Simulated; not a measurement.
# C3H6AlNO: single points with varied inputs, part 2 of 2

Gaussian basis; the settings change from run to run.

### Step 8. r2SCANh/aug-pcseg-2

Set apart from the defaults: coordinates scaled by 0.96, finite nuclei, relativity set to none, the search for lower states set to off.

in.yaml reads:

```yaml
crystal:
  periodic: [false, false, false]
  atoms:
    - {symbol: C, position_ang: [-2.347824, 0.132028, 1.968159]}
    - {symbol: N, position_ang: [-1.398733, 0.130988, 1.244929]}
    - {symbol: Al, position_ang: [-0.081738, 0.098683, 0.219128]}
    - {symbol: C, position_ang: [0.639249, -0.593972, -1.353958]}
    - {symbol: C, position_ang: [1.771868, 0.261919, -0.918312]}
    - {symbol: O, position_ang: [1.379293, 0.861694, 0.270523]}
    - {symbol: H, position_ang: [-3.146131, 0.817085, 1.858623]}
    - {symbol: H, position_ang: [-2.454332, -0.550584, 2.768984]}
    - {symbol: H, position_ang: [0.213226, -0.306351, -2.265299]}
    - {symbol: H, position_ang: [0.865439, -1.614879, -1.390613]}
    - {symbol: H, position_ang: [1.990479, 1.010149, -1.622902]}
    - {symbol: H, position_ang: [2.643218, -0.299656, -0.746622]}
basis:
  gaussian: {orbitals: aug-pcseg-2, nuclear_model: gaussian}
hamiltonian: {xc: {name: r2SCANh}, pseudopotentials: {relativity: none}}
scf: {lower_state_search: off}
output: {forces: true}
```

Command:

```console
> dft run in.yaml --threads 4 --pin off --events-out ev --progress --plain --max-ram 10444MiB
```

Log (excerpt; [...] marks lines left out):

```text
Functional definition: r2SCANh
  name "r2SCANh"
  cite "Bursch, Neugebauer, Ehlert & Grimme, J. Chem. Phys. 156, 134105 (2022) doi:10.1063/5.0086040"
  cite "Furness, Kaplan, Ning, Perdew & Sun, J. Phys. Chem. Lett. 11, 8208 (2020) doi:10.1021/acs.jpclett.0c02405"
  cite "Furness, Kaplan, Ning, Perdew & Sun, J. Phys. Chem. Lett. 11, 9248 (2020) doi:10.1021/acs.jpclett.0c03077"
  parent r2scan
[...]
1665 factors; their error is unknown
[...]
mean field -13340.64654343 eV, -490.2597178559 hartree, gradient 3.9e-6 eV, S^2 0.000000; 0 other end points of the search recorded, 0 dependent functions left out
[...]
reference -13340.64656666 eV, -490.2597187098 hartree; 26, 26 occupied and 392, 392 virtual orbitals, 1665 factors
Total energy: -13340.64656666 eV, -490.2597187098 hartree
Atom 0 at    -2.347824     0.132028     1.968159 Å, force    -2.474475     0.005464     1.883133 eV/Å
[...]
Atom 4 at     1.771868     0.261919    -0.918312 Å, force     0.493028    -0.081233    -0.488954 eV/Å
Atom 5 at     1.379293     0.861694     0.270523 Å, force     1.128811     1.993428     2.138172 eV/Å
Atom 6 at    -3.146131     0.817085     1.858623 Å, force    -1.248883     1.008510    -0.105936 eV/Å
Atom 7 at    -2.454332    -0.550584     2.768984 Å, force    -0.230197    -1.005056     1.234038 eV/Å
Atom 8 at     0.213226    -0.306351    -2.265299 Å, force    -0.653595     0.366393    -1.400217 eV/Å
Atom 9 at     0.865439    -1.614879    -1.390613 Å, force     0.304042    -1.554282    -0.116176 eV/Å
Atom 10 at     1.990479     1.010149    -1.622902 Å, force     0.414560     1.095707    -1.128651 eV/Å
Atom 11 at     2.643218    -0.299656    -0.746622 Å, force     1.380736    -0.843112     0.168699 eV/Å
Dipole moment:    -0.511982    -0.211928     0.070542 e Å
Checks for a lower state left out: stability, starts, cluster_reference, orbital_swaps, neighbouring_geometries, increment
```

Wall time 17 s (4 threads of Arm Neoverse V1, shared host); peak memory 2 GiB.

Largest force 3.134 eV/Å, dipole 2.68 D.

### Step 9. BLYP/aug-cc-pVTZ

Set apart from the defaults: atoms shaken by 0.15 Å, density fitting with def2-universal-jkfit, a grid of angular degree 47, D4 dispersion, the search for lower states set to full.

in.yaml reads:

```yaml
crystal:
  periodic: [false, false, false]
  atoms:
    - {symbol: C, position_ang: [-2.447775, 0.069392, 1.864293]}
    - {symbol: N, position_ang: [-1.552828, 0.480305, 1.482601]}
    - {symbol: Al, position_ang: [-0.063506, 0.299794, 0.195036]}
    - {symbol: C, position_ang: [0.269969, -0.445406, -1.621473]}
    - {symbol: C, position_ang: [1.753849, 0.487720, -1.401250]}
    - {symbol: O, position_ang: [1.202944, 0.869913, 0.364024]}
    - {symbol: H, position_ang: [-3.036507, 1.104411, 1.907304]}
    - {symbol: H, position_ang: [-2.820089, -0.537079, 2.953190]}
    - {symbol: H, position_ang: [0.435271, -0.316107, -2.468821]}
    - {symbol: H, position_ang: [0.839248, -1.750954, -1.586282]}
    - {symbol: H, position_ang: [2.235808, 1.176545, -1.736945]}
    - {symbol: H, position_ang: [2.997233, -0.189233, -0.762476]}
basis:
  gaussian: {orbitals: aug-cc-pVTZ, fitting: {mean_field: def2-universal-jkfit}, final_grid: {core_spheres: 20, valence_spheres: 16, degree: 47}}
hamiltonian: {xc: {name: BLYP}, dispersion: d4}
scf: {lower_state_search: full}
output: {forces: true}
```

The command is unchanged.

Log (excerpt; [...] marks lines left out):

```text
Functional definition: BLYP
  name "BLYP"
  cite "Becke, Phys. Rev. A 38, 3098 (1988) doi:10.1103/PhysRevA.38.3098"
  cite "Lee, Yang & Parr, Phys. Rev. B 37, 785 (1988) doi:10.1103/PhysRevB.37.785"
[...]
615 factors; integrals over basis functions are off by at most 1.2e0 eV
[...]
mean field -13329.85027005 eV, -489.8629621274 hartree, gradient 6.1e-5 eV, S^2 0.000000; 1 other end points of the search recorded, 0 dependent functions left out
[...]
reference -13329.85080043 eV, -489.8629816184 hartree; 26, 26 occupied and 392, 392 virtual orbitals, 615 factors
Total energy: -13330.42982106 eV, -489.8842602342 hartree
Atom 0 at    -2.447775     0.069392     1.864293 Å, force   -22.919459    -4.090758    13.031607 eV/Å
Atom 1 at    -1.552828     0.480305     1.482601 Å, force    26.029449     5.542320   -13.065078 eV/Å
Atom 2 at    -0.063506     0.299794     0.195036 Å, force   -18.588325    -7.706745    -0.897859 eV/Å
Atom 3 at     0.269969    -0.445406    -1.621473 Å, force     3.204700    -3.785346    12.583113 eV/Å
Atom 4 at     1.753849     0.487720    -1.401250 Å, force    -3.542845   -11.854340    10.295496 eV/Å
Atom 5 at     1.202944     0.869913     0.364024 Å, force    18.460384     8.561622     0.437016 eV/Å
Atom 6 at    -3.036507     1.104411     1.907304 Å, force    -2.889275    -1.391558     0.240263 eV/Å
Atom 7 at    -2.820089    -0.537079     2.953190 Å, force     0.997447    -0.513817    -2.226308 eV/Å
Atom 8 at     0.435271    -0.316107    -2.468821 Å, force    -0.123280     1.803488   -14.287676 eV/Å
Atom 9 at     0.839248    -1.750954    -1.586282 Å, force    -1.697597     3.270426     0.333068 eV/Å
Atom 10 at     2.235808     1.176545    -1.736945 Å, force     4.371158     8.875463    -4.413987 eV/Å
Atom 11 at     2.997233    -0.189233    -0.762476 Å, force    -3.302358     1.289247    -2.029656 eV/Å
Dipole moment:     0.172054    -0.127221    -0.619923 e Å
```

Run time: 17 s. Hardware: 4 threads of Arm Neoverse V1, shared host; peak memory 1.1 GiB.

Largest force 29.647 eV/Å, dipole 3.15 D.

### Step 10. B97M-V/cc-pVTZ-DK

This run has charge +1, multiplicity 2, atoms shaken by 0.03 Å, relativity set to none.

in.yaml reads:

```yaml
crystal:
  periodic: [false, false, false]
  atoms:
    - {symbol: C, position_ang: [-2.459428, 0.125954, 2.077144]}
    - {symbol: N, position_ang: [-1.456494, 0.137735, 1.256721]}
    - {symbol: Al, position_ang: [-0.112147, 0.131511, 0.221393]}
    - {symbol: C, position_ang: [0.664699, -0.549517, -1.453898]}
    - {symbol: C, position_ang: [1.857460, 0.204819, -0.975680]}
    - {symbol: O, position_ang: [1.410057, 0.864636, 0.309167]}
    - {symbol: H, position_ang: [-3.259666, 0.827567, 1.974277]}
    - {symbol: H, position_ang: [-2.546059, -0.584378, 2.852782]}
    - {symbol: H, position_ang: [0.209470, -0.326804, -2.368267]}
    - {symbol: H, position_ang: [0.912230, -1.679888, -1.393612]}
    - {symbol: H, position_ang: [2.092244, 1.041132, -1.671080]}
    - {symbol: H, position_ang: [2.764345, -0.311381, -0.793573]}
basis:
  gaussian: {orbitals: cc-pVTZ-DK}
total_charge: 1
magnetization: {spin_polarized: true, initial_magnetization: 1}
hamiltonian: {xc: {name: B97M-V}, pseudopotentials: {relativity: none}}
output: {forces: true}
```

Same command.

Log (excerpt; [...] marks lines left out):

```text
Functional definition: B97M-V
  name "B97M-V"
  cite "Mardirossian & Head-Gordon, J. Chem. Phys. 142, 074111 (2015) doi:10.1063/1.4907719"
  cite "Becke, J. Chem. Phys. 107, 8554 (1997) doi:10.1063/1.475007"
  cite "Vydrov & Van Voorhis, J. Chem. Phys. 133, 244103 (2010) doi:10.1063/1.3521275"
  # Of w^i u^j: cxij and so on, Table III.
[...]
  gx(w, u) = cx00 + cx01*u + cx02*u^2 + (cx10 + cx11*u)*w
  gss(w, u) = css00 + css02*u^2 + css10*w + (css32*w^3 + css42*w^4)*u^2
  gos(w, u) = cos00 + cos01*u + cos03*u^3 + cos10*w + cos32*w^3*u^2
[...]
      + integral(e_c_pw_mod_opposite_spin*gos(b97_w_opposite, b97_u_opposite)) + vv10(b, c)
1470 factors; their error is unknown
[...]
mean field -13331.82640122 eV, -489.9355836085 hartree, gradient 9.7e-6 eV, S^2 0.760500; 5 other end points of the search recorded, 0 dependent functions left out
[...]
WARN: the results are in doubt because the basis set is contracted for relativity, which is off
[...]
Atom 2 at    -0.112147     0.131511     0.221393 Å, force     0.992833    -0.858590    -2.253779 eV/Å
Atom 3 at     0.664699    -0.549517    -1.453898 Å, force     0.632846    -3.305550     1.875387 eV/Å
Atom 4 at     1.857460     0.204819    -0.975680 Å, force    -1.073307     2.276741     0.040291 eV/Å
Atom 5 at     1.410057     0.864636     0.309167 Å, force     1.782401     0.266399    -0.581380 eV/Å
Atom 6 at    -3.259666     0.827567     1.974277 Å, force    -0.410350     0.583604    -0.122917 eV/Å
Atom 7 at    -2.546059    -0.584378     2.852782 Å, force     0.035283    -0.892747     0.842012 eV/Å
Atom 8 at     0.209470    -0.326804    -2.368267 Å, force    -0.375591     0.442074    -1.227096 eV/Å
Atom 9 at     0.912230    -1.679888    -1.393612 Å, force    -0.762430     1.785980    -0.378325 eV/Å
Atom 10 at     2.092244     1.041132    -1.671080 Å, force     0.000970    -0.270708     0.518164 eV/Å
Atom 11 at     2.764345    -0.311381    -0.793573 Å, force     0.683053    -0.510464     0.399342 eV/Å
Dipole moment:    -0.918269    -0.173544     0.407274 e Å
In doubt: the basis set is contracted for relativity, which is off
```

It took 45 s on 4 threads of Arm Neoverse V1, shared host; peak memory 1.1 GiB.

Largest force 6.311 eV/Å, ⟨S²⟩ 0.760. The log holds a warning on this run.

### Step 11. All runs side by side

| level | charge | multiplicity | geometry | functions | energy (eV) | time |
| --- | --- | --- | --- | --- | --- | --- |
| PBE0-DH/def2-SVP | 0 | 1 | relaxed | 118 | -13323.791 | 1.1 s |
| LC-wPBE/def2-SVPD | 0 | 1 | relaxed | 175 | -13330.002 | 3 s |
| B3LYP/cc-pVTZ | 0 | 1 | relaxed | 268 | -13346.662 | 3 s |
| B3LYP5/STO-3G | 0 | 1 | relaxed | 40 | -13183.168 | 0.75 s |
| B2GP-PLYP/def2-mTZVPP | 0 | 1 | relaxed | 157 | -13333.336 | 26 s |
| r2SCANh/6-31++G** | 0 | 1 | relaxed, point charge | 154 | -13340.221 | 30 s |
| r2SCANh/aug-pcseg-2 | 0 | 1 | scaled | 418 | -13340.647 | 17 s |
| BLYP/aug-cc-pVTZ | 0 | 1 | shaken | 418 | -13330.430 | 17 s |
| B97M-V/cc-pVTZ-DK | 1 | 2 | shaken | 268 | -13331.826 | 45 s |

### Step 12. Results

This closing draws on all 2 parts.

| quantity | value |
| --- | --- |
| runs | 9 |
| quickest | B3LYP5/STO-3G, 0.75 s |
| slowest | B97M-V/cc-pVTZ-DK, 45 s |
| spread of total energies, same state and geometry | 163.5 eV |
| dipole, same state and geometry | 1.56 to 2.87 D |

What this shows: Run time spans a factor of 59, from B3LYP5/STO-3G to B97M-V/cc-pVTZ-DK. The jobs differ in tasks and options as well as level. Total energies at one charge and spin differ by 163 eV between levels, so only differences within one level mean anything. Some of these runs are scalar-relativistic and others not, which shifts the totals of all-electron atoms past neon by several eV an atom and more; core potentials, where a basis has them, take the core out of the total altogether. At the PBE0-D4/def2-TZVP geometry and in the same state, the sound runs without point charges leave forces up to 3.27 eV/Å (B3LYP5/STO-3G), against 29.6 eV/Å where the atoms were moved. At that geometry and state the dipole changes by 84 % between the lowest and highest value.
